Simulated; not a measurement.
**GaP: a line through an energy map**

Aim: follow the energy of GaP (P6_3mc, No. 186; 4 atoms in the cell) along one coordinate, shift of Ga1 along [0 0 1], with the other held at volume per atom at fixed shape = 18.91 Å³.

Computed with an electronic-structure code (DFT PBE, scalar-relativistic, plane waves, PAW, unless a step's input says otherwise).

19 further runs of the same task are left out: 19 set aside as unsound or not needed.

## (1) The structure to begin with

The structure is hexagonal, space group P6_3mc (No. 186). The conventional cell has a = 3.881 Å, b = 3.881 Å, c = 6.394 Å, α = 90.00°, β = 90.00°, γ = 120.00°. Ga (site symmetry 3m) is surrounded by 4 P at 2.38 to 2.39 Å. P (site symmetry 3m) is surrounded by 4 Ga at 2.38 to 2.39 Å.

As a file:

```cif
data_structure
_symmetry_space_group_name_H-M 'P6_3mc'
_symmetry_Int_Tables_number 186
_cell_length_a 3.8815
_cell_length_b 3.8815
_cell_length_c 6.3943
_cell_angle_alpha 90.000
_cell_angle_beta 90.000
_cell_angle_gamma 120.000
_cell_volume 83.43
loop_
_atom_site_label
_atom_site_type_symbol
_atom_site_symmetry_multiplicity
_atom_site_Wyckoff_symbol
_atom_site_fract_x
_atom_site_fract_y
_atom_site_fract_z
_atom_site_occupancy
Ga1 Ga 2 b 0.66667 0.33333 0.49995 1
P1 P 2 b 0.66667 0.33333 0.87405 1
```

It goes back to an entry of the Materials Project, which need not be the stable form.

It is the result of an earlier relaxation at this level (volume 20.86 Å³/atom; gap on the mesh: 1.29 eV).

## (2) What is varied

Atoms count from 1 in the order of the input.

The energy is mapped over a free internal coordinate and the cell.

- shift of Ga1 along [0 0 1], its symmetry partners moved as symmetry demands (measured in the relaxed cell): 7 values from −0.286 to 0.286 Å
- volume per atom at fixed shape: 7 values from 17.94 to 23.78 Å³

Nothing else is relaxed (all other coordinates fixed). Energies count from the relaxed crystal. Points are written as (first, second).

## (3) Grid point (−0.286 Å, 18.91 Å³)

Input file input.yaml:

```yaml
crystal:
  lattice:
    - [3.7567930165, 0.0, 0.0]
    - [-1.8783965082, 3.253478189, 0.0]
    - [0.0, 0.0, 6.1888409034]
  atoms:
    - { symbol: Ga, position: [0.6666666667, 0.3333333333, 0.4552226901] }
    - { symbol: Ga, position: [0.3333333333, 0.6666666667, 0.9552226901] }
    - { symbol: P, position: [0.6666666667, 0.3333333333, 0.8740497316] }
    - { symbol: P, position: [0.3333333333, 0.6666666667, 0.3740497316] }
basis:
  ecutwfc: 420
kpoints:
  mp_grid: { grid: [9, 9, 4] }
hamiltonian:
  xc: pbe
  pseudopotentials: { kind: paw, paw: { folder: soft_1 } }
scf:
  occupations: { method: gaussian, width: 0.05 }
output:
  forces: true
  stress: true
  eigenvalues: true
```

The run is started by

```console
dft run input.yaml --threads 1 --pin off --max-ram 2048MiB --backend cpu --events-out ev --progress --plain --runs-dir out
```

Standard output, cut to the lines that bear on the results:

```text
Warning: RAYON_NUM_THREADS=1 ignored (pool sized by the plan → 1); use --threads N
[...]
Pseudopotentials: kind: paw
Pseudopotential: Ga, paw, valence charge 13, recommended cutoff 420 eV (normal), <dir>
Pseudopotential: P, paw, valence charge 5, recommended cutoff 420 eV (normal), <dir>
Functional definition: PBE
[...]
Crystal: 4 atoms, lattice volume = 75.644 Å³
Basis set: ecut = 420 eV, 1509 PW (Γ), exchange–correlation on 54×54×90 points (8 copies of the dense FFT grid, shifted against one another)
Bands: 22, of which v1, the nominal top of the filled ones, is band 18 counted from 1 (17 counted from 0)
Symmetry: 12 space group operations
Space group: P63mc (ITA 186), of the structure as read, at distance tolerance 4.2e-5 Å
k-points: 36 of 324 (time reversal used)
[...]
SCF iter   1: F=—  HF=-9078.630943 eV  |F-HF|=—  |Δ(HF+E_count)|=         —  Δρ=4.93e-2  dr2=1.62e0  ethr=3.10e-3  ⟨swp⟩=6.9  Hψ=4269  notcnv=0
[...]
SCF iter   8: F=-9078.241380 eV  HF=-9078.241380 eV  |F-HF|=9.69e-8  |Δ(HF+E_count)|=   4.77e-6  Δρ=7.36e-6  dr2=3.73e-8  ethr=2.78e-10  ⟨swp⟩=5.8  Hψ=4508  notcnv=0
[...]
SCF converged after 8 iterations
Free energy (F): -9078.241380 eV
[...]
E sigma→0 (E₀):  -9078.241380 eV
Fermi energy:    8.824637 eV
[...]
--- Forces (eV/Å), atoms counted from 1 ---
  atom   1  Ga     0.00000000    -0.00000000     1.82018673
  atom   2  Ga     0.00000000     0.00000000     1.82018673
  atom   3  P      0.00000000     0.00000000    -1.82021563
  atom   4  P     -0.00000000    -0.00000000    -1.82021563
[...]
--- Stress (GPa, compression-positive) ---
       16.815144      -0.000000       0.000000
       -0.000000      16.815144       0.000000
        0.000000       0.000000       2.446416
  P = ⅓ Tr σ = 12.0256 GPa (120.256 kbar)
--- Band table (eV; the first three rows and the last of 36) ---
  k-point 0: bands = ["-6.9801", "-6.8741", "-6.8608", "-6.8608", "-6.8528", "-6.8528", "-6.7261", "-6.7261", "-6.7002", "-6.7002", "-5.0698", "-3.1108", "1.8156", "6.5243", "6.5243", "7.6178", "7.6178", "8.5455", "9.1038", "10.6027", "11.6721", "11.6721"]
[...]
```

Wall time 15 s (1 thread of Arm Neoverse N1, shared host); peak memory 0.35 GiB.

On the map this point reads 213 meV/atom.

## (4) The run at (−0.191 Å, 18.91 Å³)

input.yaml: that of step 3 with these lines changed.

```diff
@@ -6,4 +6,4 @@
   atoms:
-    - { symbol: Ga, position: [0.6666666667, 0.3333333333, 0.4552226901] }
-    - { symbol: Ga, position: [0.3333333333, 0.6666666667, 0.9552226901] }
+    - { symbol: Ga, position: [0.6666666667, 0.3333333333, 0.4701266699] }
+    - { symbol: Ga, position: [0.3333333333, 0.6666666667, 0.9701266699] }
     - { symbol: P, position: [0.6666666667, 0.3333333333, 0.8740497316] }
@@ -23 +23,5 @@
   eigenvalues: true
+  write_density: true
+  write_potential: true
+  elf: true
+  volumetric_format: npy
```

The run is started by

```console
dft run input.yaml --threads 1 --pin off --max-ram 2048MiB --backend cpu --events-out ev --progress --plain --runs-dir out
```

Standard output, cut to the lines that bear on the results:

```text
Warning: RAYON_NUM_THREADS=1 ignored (pool sized by the plan → 1); use --threads N
[...]
Pseudopotentials: kind: paw
Pseudopotential: Ga, paw, valence charge 13, recommended cutoff 420 eV (normal), <dir>
Pseudopotential: P, paw, valence charge 5, recommended cutoff 420 eV (normal), <dir>
Functional definition: PBE
[...]
Crystal: 4 atoms, lattice volume = 75.644 Å³
Basis set: ecut = 420 eV, 1509 PW (Γ), exchange–correlation on 54×54×90 points (8 copies of the dense FFT grid, shifted against one another)
Bands: 22, of which v1, the nominal top of the filled ones, is band 18 counted from 1 (17 counted from 0)
Symmetry: 12 space group operations
Space group: P63mc (ITA 186), of the structure as read, at distance tolerance 4.2e-5 Å
k-points: 36 of 324 (time reversal used)
[...]
SCF iter   1: F=—  HF=-9078.920424 eV  |F-HF|=—  |Δ(HF+E_count)|=         —  Δρ=4.92e-2  dr2=1.56e0  ethr=3.10e-3  ⟨swp⟩=6.8  Hψ=4198  notcnv=0
[...]
SCF iter   8: F=-9078.554061 eV  HF=-9078.554060 eV  |F-HF|=8.50e-8  |Δ(HF+E_count)|=   4.62e-6  Δρ=6.99e-6  dr2=3.60e-8  ethr=2.78e-10  ⟨swp⟩=11.4  Hψ=7145  notcnv=0
[...]
SCF converged after 8 iterations
Free energy (F): -9078.554061 eV
[...]
E sigma→0 (E₀):  -9078.554061 eV
Fermi energy:    8.830830 eV
[...]
--- Forces (eV/Å), atoms counted from 1 ---
  atom   1  Ga     0.00000000    -0.00000000     1.52480754
  atom   2  Ga     0.00000000     0.00000000     1.52480754
  atom   3  P      0.00000000     0.00000000    -1.52483302
  atom   4  P     -0.00000000    -0.00000000    -1.52483302
[...]
--- Stress (GPa, compression-positive) ---
       14.475078       0.000000       0.000000
        0.000000      14.475078       0.000000
        0.000000       0.000000       3.534568
  P = ⅓ Tr σ = 10.8282 GPa (108.282 kbar)
--- Band table (eV; the first three rows and the last of 36) ---
[... band rows left out ...]
[...]
```

Run time: 19 s. Hardware: 1 thread of Arm Neoverse N1, shared host; peak memory 0.35 GiB.

Density in a lattice plane of the grid's cell (edges 3.76 and 6.19 Å, at 0.333 of the third edge), which holds Ga and P.

Ten even steps from ' ' (0.04 e/Å³) to '@' (33.94 e/Å³):
```
                            
                            
                            
                            
                            
                            
                            
                            
                  ..        
                ::%%**..    
                --@@##..    
                  ::..      
                            
                            
                            
                            
                            
                            
                            
                            
```
Columns run along the first of these edges and rows up along the second, over one cell in 14 and 20 even steps from the bottom left corner. Atoms in the plane (fractional): Ga at (0.67, 0.47), P at (0.67, 0.87).

ELF in the same plane.

Values, 12 rows by 8 columns:
```
0.66 0.29 0.37 0.77 0.73 0.08 0.23 0.83
0.63 0.26 0.35 0.73 0.63 0.07 0.17 0.75
0.38 0.10 0.15 0.53 0.80 0.88 0.86 0.74
0.15 0.04 0.06 0.25 0.57 0.67 0.66 0.48
0.24 0.19 0.20 0.25 0.24 0.20 0.23 0.24
0.49 0.55 0.55 0.38 0.18 0.04 0.04 0.25
0.66 0.68 0.69 0.53 0.22 0.02 0.07 0.29
0.63 0.62 0.63 0.57 0.30 0.24 0.24 0.36
0.38 0.50 0.47 0.32 0.18 0.14 0.14 0.21
0.15 0.26 0.24 0.12 0.06 0.05 0.05 0.07
0.24 0.21 0.21 0.27 0.40 0.46 0.45 0.35
0.49 0.25 0.29 0.62 0.79 0.72 0.75 0.78
```
Columns run along the first of these edges and rows up along the second, over one cell in 8 and 12 even steps from the bottom left corner. Atoms in the plane (fractional): Ga at (0.67, 0.47), P at (0.67, 0.87).

Both are smooth fields of the valence electrons: close to the nuclei they are not physical.

The highest ELF values outside the cores: 0.91 on the P–Ga line, 0.8 Å from P; 0.90 in the shell around P, 0.7 Å from P.

That is 134 meV/atom from the zero.

## (5) Grid point (−0.095 Å, 18.91 Å³)

input.yaml: that of step 4 with these lines changed.

```diff
@@ -6,4 +6,4 @@
   atoms:
-    - { symbol: Ga, position: [0.6666666667, 0.3333333333, 0.4701266699] }
-    - { symbol: Ga, position: [0.3333333333, 0.6666666667, 0.9701266699] }
+    - { symbol: Ga, position: [0.6666666667, 0.3333333333, 0.4850462887] }
+    - { symbol: Ga, position: [0.3333333333, 0.6666666667, 0.9850462887] }
     - { symbol: P, position: [0.6666666667, 0.3333333333, 0.8740497316] }
@@ -23,5 +23 @@
   eigenvalues: true
-  write_density: true
-  write_potential: true
-  elf: true
-  volumetric_format: npy
```

The run is started by

```console
dft run input.yaml --threads 1 --pin off --max-ram 2048MiB --backend cpu --events-out ev --progress --plain --runs-dir out
```

Standard output, cut to the lines that bear on the results:

```text
[...]
SCF converged after 8 iterations
Free energy (F): -9078.786500 eV
[...]
E sigma→0 (E₀):  -9078.786500 eV
Fermi energy:    8.795257 eV
[...]
--- Forces (eV/Å), atoms counted from 1 ---
  atom   1  Ga     0.00000000    -0.00000000     0.94160454
  atom   2  Ga     0.00000000     0.00000000     0.94160454
  atom   3  P      0.00000000     0.00000000    -0.94162585
  atom   4  P     -0.00000000    -0.00000000    -0.94162585
[...]
--- Stress (GPa, compression-positive) ---
       11.937619       0.000000       0.000000
       -0.000000      11.937619       0.000000
        0.000000       0.000000       5.762097
  P = ⅓ Tr σ = 9.8791 GPa (98.791 kbar)
--- Band table (eV; the first three rows and the last of 36) ---
  k-point 0: bands = ["-6.8354", "-6.7282", "-6.7282", "-6.7167", "-6.7141", "-6.7141", "-6.6127", "-6.6127", "-6.5866", "-6.5866", "-5.0801", "-2.9057", "1.2376", "6.6497", "6.6497", "7.9114", "7.9114", "8.1804", "9.4183", "10.4978", "11.6796", "11.6796"]
[...]
```

Wall time 13 s (1 thread of Arm Neoverse N1, shared host); peak memory 0.35 GiB.

On the map this point reads 76 meV/atom.

(Part 1 of 2 ends here.)
